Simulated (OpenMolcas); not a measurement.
# Ni²⁺ among point charges: CASSCF and CASPT2 levels and susceptibility

Aim: the splitting of the states of Ni²⁺ in the field of 3 point charges, its lowest levels with spin-orbit coupling and its magnetic susceptibility.

Method: state-averaged CASSCF and CASPT2, spin-orbit coupling by RASSI with atomic mean-field integrals. Code: OpenMolcas 26.06.

### Step 1. Starting point

```
Species                           : Ni²⁺ (nickel, Z = 28, 26 electrons)
Basis                             : ANO-RCC-VDZP [5s4p2d1f], 34 functions
Scalar Hamiltonian                : DKH2, point nucleus
Inactive shells                   : 1s 2s 2p 3s 3p
Active space                      : 8 electrons in 5 orbitals (3d)
Some configurations of this space : 3d8
Orbitals                          : optimised for each spin and parity, averaged over all roots
```

Outer shells as boxes (Hund's rule):

3d8
```
3d [↑↓][↑↓][↑↓][↑ ][↑ ]
```

The ion sits among 3 point charges of -1.5 e arranged as a planar triangle (D3h), 1.66 Å from the ion.

The work runs as a chain of OpenMolcas steps in one folder; each step below is one input file. Labels, J, g values, rates, χT and fits are worked out afterwards by a script from the matrices that RASSI stores.

### Step 2. Basis and integrals

Contents of a.inp:

```
&GATEWAY
Coord
1

Ni 0.0 0.0 0.0
Basis=ANO-RCC-VDZP
Group=NoSym
NoMove
AngMom=0.0 0.0 0.0
AMFI
XField
3 Angstrom 0
1.660000 0.000000 0.000000 -1.500000
-0.830000 1.437602 0.000000 -1.500000
-0.830000 -1.437602 0.000000 -1.500000
&SEWARD
```

Command:

```bash
$ OMP_NUM_THREADS=1 MOLCAS_MEM=1689 MOLCAS_PROJECT=a pymolcas a.inp > a.log
```

What it wrote:

```text
Basis set label: NI.ANO-RCC...5S4P2D1F.

      Electronic valence basis set:
      ------------------
      Associated Effective Charge  28.000000 au
      Associated Actual Charge     28.000000 au
      Nuclear Model: Point charge

      Shell  nPrim  nBasis  Cartesian Spherical Contaminant
         s      21       5        X
         p      15       4        X
         d      10       2                 X
         f       6       1                 X
                  Relativistic Douglas-Kroll-Hess integrals:
                    - DKH order of Hamiltonian: 2
                    - DKH order of Properties : 0
                  Atomic mean-field integrals
```

### Step 3. CASSCF: triplets, 10 roots

Contents of a.inp:

```
&RASSCF
FileOrb=start.orb
Symmetry=1
Spin=3
nActEl=8 0 0
Inactive=9
Ras2=5
CIRoot=10 10 1
SDav=10
CIMx=300
Iter=120 100
PrWF=0.3
OrbListing=Nothing
MaxOrb=0
>>> COPY $Project.JobIph JOB001
```

Command:

```bash
$ OMP_NUM_THREADS=1 MOLCAS_MEM=1689 MOLCAS_PROJECT=a pymolcas a.inp > a.log
```

start.orb holds the contracted functions of the basis, ordered by shell, or the orbitals of the step before.

What it wrote:

```text
Wave function specifications:
      -----------------------------

      Number of closed shell electrons          18
      Number of electrons in active shells       8
      Max number of holes in RAS1 space          0
      Max nr of electrons in RAS3 space          0
      Number of inactive orbitals                9
      Number of active orbitals                  5
      Number of secondary orbitals              20
      Spin quantum number                      1.0
      State symmetry                             1
Orbital specifications:
      -----------------------

      Symmetry species                           1
                                                 a
      Frozen orbitals                            0
      Inactive orbitals                          9
      Active orbitals                            5
      RAS1 orbitals                              0
      RAS2 orbitals                              5
      RAS3 orbitals                              0
      Secondary orbitals                        20
      Deleted orbitals                           0
      Number of basis functions                 34
      Number of CSFs                            10
      Number of root(s) required                10
      Iter CI   SX   CI       RASSCF       Energy    max ROT     max BLB   max BLB  Level Ln srch  Step   QN
          iter iter root      energy       change     param      element    value   shift minimum  type update
 Nr of preliminary CI iterations:   1
      Total energies have been shifted. Add                -1000.00 au
        1   1    8    0  -520.96158038    0.00E+00  -9.37E-02   10  23 1  3.46E-01*  0.00   0.00    SX    NO
        2   1    8    0  -521.00262731   -4.10E-02* -6.89E-02    9  22 1  2.81E-01*  0.22   0.00    SX    NO
        3   1    8    0  -521.02237790   -1.98E-02*  5.99E-02    8  21 1 -2.25E-01*  0.00   0.00    SX    NO
        4   1    8    0  -521.02544779   -3.07E-03* -5.66E-02    9  22 1  2.09E-01*  0.18   0.00    SX    NO
        5   1    8    0  -521.03302966   -7.58E-03* -4.20E-02    8  21 1 -1.93E-01*  0.00   0.53    SX   YES
        6   1    8    0  -521.05084479   -1.78E-02* -1.50E-02    9  22 1  1.11E-01*  0.12   0.62    QN   YES
        7   1    7    0  -521.06110851   -1.03E-02* -3.38E-03   12  25 1 -9.96E-03*  0.06   1.09    QN   YES
        8   1    6    0  -521.06119765   -8.91E-05*  7.87E-04   13  26 1  8.90E-04*  0.05   0.98    QN   YES
        9   1    6    0  -521.06119975   -2.10E-06*  5.51E-04   12  15 1 -3.66E-04*  0.05   1.70    LS   YES
       10   1    5    0  -521.06120018   -4.29E-07* -1.03E-04   12  25 1 -1.35E-04*  0.05   1.00    QN   YES
       11   1    4    0  -521.06120020   -2.25E-08*  8.60E-06   10  21 1 -1.68E-05   0.05   1.10    QN   YES
       12   1    4    0  -521.06120020   -5.74E-10   2.55E-06   10  18 1  3.07E-06   0.05   1.18    QN   YES
      Convergence after 12 iterations
       13   1    4    0  -521.06120020   -2.71E-11   2.55E-06    9  22 1 -4.37E-07   0.05   1.18    QN   YES
      Natural orbitals and occupation numbers for root  1
      sym 1:   1.500000   1.500000   2.000000   1.500000   1.500000
      Natural orbitals and occupation numbers for root  2
      sym 1:   1.500000   1.500000   2.000000   1.500000   1.500000
      Natural orbitals and occupation numbers for root  3
      sym 1:   1.275167   1.724833   2.000000   1.724833   1.275167
::    RASSCF root number  1 Total energy:  -1521.10170400
::    RASSCF root number  2 Total energy:  -1521.10166166
::    RASSCF root number  3 Total energy:  -1521.09658068
::    RASSCF root number  4 Total energy:  -1521.08845184
::    RASSCF root number  5 Total energy:  -1521.08845184
::    RASSCF root number  6 Total energy:  -1521.08565007
::    RASSCF root number  7 Total energy:  -1521.08565007
::    RASSCF root number  8 Total energy:  -1521.01763940
::    RASSCF root number  9 Total energy:  -1520.97310624
::    RASSCF root number 10 Total energy:  -1520.97310623
```

### Step 4. Reference wave functions, singlets, 15 roots

Contents of a.inp:

```
&RASSCF
FileOrb=start.orb
Symmetry=1
Spin=1
nActEl=8 0 0
Inactive=9
Ras2=5
CIRoot=15 15 1
SDav=15
CIMx=300
Iter=120 100
PrWF=0.3
OrbListing=Nothing
MaxOrb=0
>>> COPY $Project.JobIph JOB002
```

What it wrote:

```text
Wave function specifications:
      -----------------------------

      Number of closed shell electrons          18
      Number of electrons in active shells       8
      Max number of holes in RAS1 space          0
      Max nr of electrons in RAS3 space          0
      Number of inactive orbitals                9
      Number of active orbitals                  5
      Number of secondary orbitals              20
      Spin quantum number                      0.0
      State symmetry                             1
Orbital specifications:
      -----------------------

      Symmetry species                           1
                                                 a
      Frozen orbitals                            0
      Inactive orbitals                          9
      Active orbitals                            5
      RAS1 orbitals                              0
      RAS2 orbitals                              5
      RAS3 orbitals                              0
      Secondary orbitals                        20
      Deleted orbitals                           0
      Number of basis functions                 34
      Number of CSFs                            15
      Number of root(s) required                15
      Iter CI   SX   CI       RASSCF       Energy    max ROT     max BLB   max BLB  Level Ln srch  Step   QN
          iter iter root      energy       change     param      element    value   shift minimum  type update
 Nr of preliminary CI iterations:   1
      Total energies have been shifted. Add                -1000.00 au
        1   1    7    0  -520.97720361    0.00E+00   3.76E-03   10  23 1 -1.24E-02*  0.05   0.00    SX    NO
        2   1    7    0  -520.97725234   -4.87E-05* -2.70E-03    9  21 1 -1.23E-02*  0.03   0.00    SX    NO
        3   1    7    0  -520.97724425    8.09E-06* -3.07E-03    7  22 1  1.09E-02*  0.05   0.00    SX    NO
        4   1    7    0  -520.97723515    9.10E-06* -3.17E-03    9  21 1 -1.17E-02*  0.03   0.00    SX    NO
        5   1    8    0  -520.97722284    1.23E-05* -2.30E-03    9  21 1  1.23E-02*  0.05   0.49    SX   YES
        6   1    7    0  -520.97732651   -1.04E-04* -6.72E-04    9  21 1 -5.10E-03*  0.04   0.71    QN   YES
        7   1    4    0  -520.97734779   -2.13E-05*  1.18E-05   12  15 1 -1.19E-05   0.04   1.00    QN   YES
        8   1    4    0  -520.97734779   -5.58E-10   7.33E-06   12  15 1 -4.49E-06   0.04   1.53    QN   YES
      Convergence after  8 iterations
        9   1    4    0  -520.97734779   -1.03E-10   7.33E-06   11  24 1  6.09E-07   0.04   1.53    QN   YES
      Natural orbitals and occupation numbers for root  1
      sym 1:   1.227043   1.227044   1.862576   1.820762   1.862576
      Natural orbitals and occupation numbers for root  2
      sym 1:   1.000039   0.999972   1.999994   2.000000   1.999994
      Natural orbitals and occupation numbers for root  3
      sym 1:   1.000012   0.999999   1.999994   2.000000   1.999994
::    RASSCF root number  1 Total energy:  -1521.04065164
::    RASSCF root number  2 Total energy:  -1521.03036013
::    RASSCF root number  3 Total energy:  -1521.03036013
::    RASSCF root number  4 Total energy:  -1521.02544870
::    RASSCF root number  5 Total energy:  -1521.02544870
::    RASSCF root number  6 Total energy:  -1521.00805014
::    RASSCF root number  7 Total energy:  -1521.00805014
::    RASSCF root number  8 Total energy:  -1520.98797571
::    RASSCF root number  9 Total energy:  -1520.98773993
::    RASSCF root number 10 Total energy:  -1520.95381516
::    RASSCF root number 11 Total energy:  -1520.95381516
::    RASSCF root number 12 Total energy:  -1520.93751900
::    RASSCF root number 13 Total energy:  -1520.93751899
::    RASSCF root number 14 Total energy:  -1520.93220663
::    RASSCF root number 15 Total energy:  -1520.80125664
```

### Step 5. State interaction with spin-orbit coupling

Contents of a.inp:

```
&RASSI
NrOfJobIphs=2 10 15
1 2 3 4 5 6 7 8 9 10
1 2 3 4 5 6 7 8 9 10 11 12 13 14 15
IphNames
JOB001
JOB002
EJob
SpinOrbit
DIPRint=1.0
SOCoupling=1000.0
Subsets=2
Property=9
'ANGMOM' 1 'ANGMOM' 2 'ANGMOM' 3 'MLTPL  1' 1 'MLTPL  1' 2 'MLTPL  1' 3
'AMFI' 1 'AMFI' 2 'AMFI' 3
SOProperty=3
'ANGMOM' 1 'ANGMOM' 2 'ANGMOM' 3
```

What it wrote:

```text
SPIN-FREE ENERGIES:
  (Shifted by EMIN (a.u.) =      -1521.1017040048)

 SF State       Relative EMIN(au)   Rel lowest level(eV)    D:o, cm**(-1)      L_eff

     1             0.0000000000        0.0000000000              0.0000         3.0
     2             0.0000423409        0.0011521554              9.2928         3.0
     3             0.0051233215        0.1394126795           1124.4391         2.6
     4             0.0132521668        0.3606098292           2908.5144         3.0
     5             0.0132521694        0.3606099007           2908.5150         3.0
     6             0.0160539337        0.4368497913           3523.4312         2.9
     7             0.0160539347        0.4368498178           3523.4314         2.9
    11             0.0610523642        1.6613194645          13399.4451         2.0
    12             0.0713438701        1.9413656048          15658.1696         4.0
    13             0.0713438701        1.9413656048          15658.1696         4.0
    14             0.0762553058        2.0750125784          16736.1051         2.1
    15             0.0762553065        2.0750125981          16736.1053         2.1
     8             0.0840646092        2.2875145502          18450.0491         1.7
    16             0.0936538643        2.5484514750          20554.6473         2.2
    17             0.0936538667        2.5484515402          20554.6479         2.2
    18             0.1137282965        3.0947046020          24960.4759         4.0
    19             0.1139640750        3.1011204642          25012.2234         4.0
     9             0.1285977698        3.4993235833          28223.9481         1.2
    10             0.1285977716        3.4993236344          28223.9485         1.2
    20             0.1478888461        4.0242605129          32457.8500         3.8
    21             0.1478888466        4.0242605253          32457.8501         3.8
    22             0.1641850087        4.4677016862          36034.4442         3.9
    23             0.1641850101        4.4677017255          36034.4446         3.9
    24             0.1694973789        4.6122586457          37200.3748         3.9
    25             0.3004473668        8.1755893453          65940.5751         0.2
     Dipole printing threshold changed to   1.00000000E+00

++ Dipole transition strengths (spin-free states):
   -----------------------------------------------
     for osc. strength at least  1.00000000E+00

  ( Max oscillator strength is only    2.8786086715949456E-005 )
--
Eigenvalues of complex Hamiltonian:
   -----------------------------------
  (Shifted by EMIN (a.u.) =      -1521.1017040048)

 SO State       Relative EMIN(au)   Rel lowest level(eV)    D:o, cm**(-1)     J-value

     1            -0.0048662640        0.0000000000              0.0000         1.5
     2            -0.0048662640        0.0000000000              0.0000         1.5
     3            -0.0006813740        0.1138766572            918.4772         2.1
     4            -0.0006416075        0.1149587587            927.2049         2.2
     5             0.0031845480        0.2190737544           1766.9490         3.4
     6             0.0038459167        0.2370705134           1912.1026         2.1
     7             0.0038459173        0.2370705307           1912.1028         2.1
     8             0.0040499539        0.2426226492           1956.8836         3.1
     9             0.0040499542        0.2426226565           1956.8837         3.1
    10             0.0106254629        0.4215513620           3400.0410         2.2
    11             0.0106278380        0.4216159928           3400.5623         2.2
    12             0.0108959141        0.4289107153           3459.3982         3.1
    13             0.0108959145        0.4289107254           3459.3983         3.1
    14             0.0135594103        0.5013881395           4043.9681         3.1
    15             0.0135594104        0.5013881418           4043.9681         3.1
    16             0.0173465777        0.6044422140           4875.1552         1.9
    17             0.0173465793        0.6044422577           4875.1556         1.9
    18             0.0177119230        0.6143837669           4955.3393         2.9
    19             0.0187637898        0.6430065209           5186.1973         2.4
    20             0.0195050492        0.6631772156           5348.8850         1.9
    21             0.0195050500        0.6631772366           5348.8851         1.9
    22             0.0615747398        1.8079518161          14582.1148         2.1
    23             0.0714737404        2.0773173445          16754.6943         1.6
    24             0.0714737404        2.0773173445          16754.6943         1.6
    25             0.0751909195        2.1784669408          17570.5208         2.0
    26             0.0751909201        2.1784669574          17570.5210         2.0
    27             0.0841156289        2.4213206543          19529.2681         2.1
    28             0.0854307698        2.4571074635          19817.9082         1.9
    29             0.0854307699        2.4571074662          19817.9082         1.9
    30             0.0933978234        2.6739020345          21566.4743         1.4
    31             0.0933978257        2.6739020979          21566.4749         1.4
    32             0.1138163808        3.2295192861          26047.8297         2.8
    33             0.1140519600        3.2359297252          26099.5334         2.8
    34             0.1274009408        3.5991739965          29029.2960         1.2
    35             0.1274009407        3.5991739947          29029.2960         1.2
    36             0.1287230027        3.6351491345          29319.4551         1.4
    37             0.1287230046        3.6351491855          29319.4555         1.4
    38             0.1300732009        3.6718898977          29615.7893         1.1
    39             0.1301599761        3.6742511724          29634.8343         1.2
    40             0.1481179498        4.1629125311          33576.1539         3.3
    41             0.1481179503        4.1629125431          33576.1540         3.3
Weights of the five most important spin-orbit-free states for each spin-orbit state.

 SO State  Total energy (au)           Spin-free states, spin, and weights
 -------------------------------------------------------------------------------------------------------
    1        -0.004866       1 1.0  0.5015    2 1.0  0.4968   13 0.0  0.0010   12 0.0  0.0007    5 1.0  0.0000
    2        -0.004866       1 1.0  0.5015    2 1.0  0.4968   12 0.0  0.0010   13 0.0  0.0007    4 1.0  0.0000
    3        -0.000681       1 1.0  0.9416    4 1.0  0.0290    5 1.0  0.0290   19 0.0  0.0004    7 1.0  0.0000
    4        -0.000642       2 1.0  0.9411    4 1.0  0.0292    5 1.0  0.0292   18 0.0  0.0004    3 1.0  0.0000
    5         0.003185       3 1.0  0.9044    6 1.0  0.0449    7 1.0  0.0449   11 0.0  0.0056   24 0.0  0.0001
    6         0.003846       2 1.0  0.4556    1 1.0  0.4511    4 1.0  0.0839    7 1.0  0.0042    6 1.0  0.0042
    7         0.003846       2 1.0  0.4556    1 1.0  0.4511    5 1.0  0.0839    6 1.0  0.0042    7 1.0  0.0042
    8         0.004050       3 1.0  0.9061    6 1.0  0.0876    5 1.0  0.0029    4 1.0  0.0029   15 0.0  0.0004
    9         0.004050       3 1.0  0.9061    7 1.0  0.0876    5 1.0  0.0029    4 1.0  0.0029   14 0.0  0.0004
   10         0.010625       4 1.0  0.4707    5 1.0  0.4707    1 1.0  0.0582   19 0.0  0.0004    7 1.0  0.0000
   11         0.010628       4 1.0  0.4705    5 1.0  0.4705    2 1.0  0.0586   18 0.0  0.0004    1 1.0  0.0000
   12         0.010896       4 1.0  0.4784    7 1.0  0.2224    6 1.0  0.2224    2 1.0  0.0375    1 1.0  0.0373
```

These steps took 4.8 s in all on 1 thread, shared host.

Spin-free states, with their symmetry labels:

```tsv
state	degeneracy	E (cm-1)	free-ion L (%)
3A1	1	0	F (100)
3A2	1	9	F (100)
3A2	1	1124	F (73)
3E	2	2909	F (100)
3E	2	3523	F (93)
1A1	1	13399	D (93)
1E	2	15658	G (100)
1E	2	16736	D (95)
3A2	1	18450	P (73)
1E	2	20555	D (91)
1A1	1	24960	G (100)
1A2	1	25012	G (100)
3E	2	28224	P (93)
1E	2	32458	G (91)
1E	2	36034	G (95)
1A1	1	37200	G (96)
1A1	1	65941	S (96)
```

With spin-orbit coupling:

```tsv
E (cm-1)	Degeneracy	Label	2S+1	g
0.0	2	E	3	0.00 0.00 9.97
918.5	1	A2	3	
927.2	1	A1	3	
1767	1	A1	3	
1912	2	E	3	0.00 0.00 2.17
1957	2	E	3	0.00 0.00 3.80
3400	1	A2	3	
3401	1	A1	3	
3459	2	E	3	0.00 0.00 4.72
4044	2	E	3	0.00 0.00 1.05
4875	2	E	3	0.00 0.00 5.04
4955	1	A2	3	
5186	1	A1	3	
5349	2	E	3	0.00 0.00 1.10
14582	1	A1	1	
16755	2	E	1	0.00 0.00 7.95
17571	2	E	1	0.00 0.00 2.25
19529	1	A1	3	
19818	2	E	3	0.00 0.00 3.72
21566	2	E	1	0.00 0.00 4.00
26048	1	A1	1	
26100	1	A2	1	
29029	2	E	3	0.00 0.00 5.95
29319	2	E	3	0.00 0.00 2.00
```

Labels of spin-orbit levels are those of the rotation subgroup (D3 for D3h). Principal g values are given for doublets only; a zero marks a field direction without first-order Zeeman splitting.

Powder χT (cm³ K/mol): 3.11 at 2 K, 3.12 at 5 K, 3.12 at 10 K, 3.13 at 20 K, 3.17 at 50 K, 3.22 at 100 K, 3.28 at 150 K, 3.33 at 200 K, 3.38 at 250 K, 3.42 at 300 K.

Orbitals of the lowest block (energies include the constant potential of the surroundings):

```tsv
shell	space	energy (hartree)	mean occupation	⟨r²⟩ (bohr²)
1s	inactive	-308.1035	2.000	0.00389
2s	inactive	-37.9553	2.000	0.0700
2p	inactive	-32.4192	6.000	0.0566
3s	inactive	-4.3565	2.000	0.633
3p	inactive	-2.6609	6.000	0.717
3d	RAS2		8.000	1.34
```

(Part 1 of 2 ends here.)
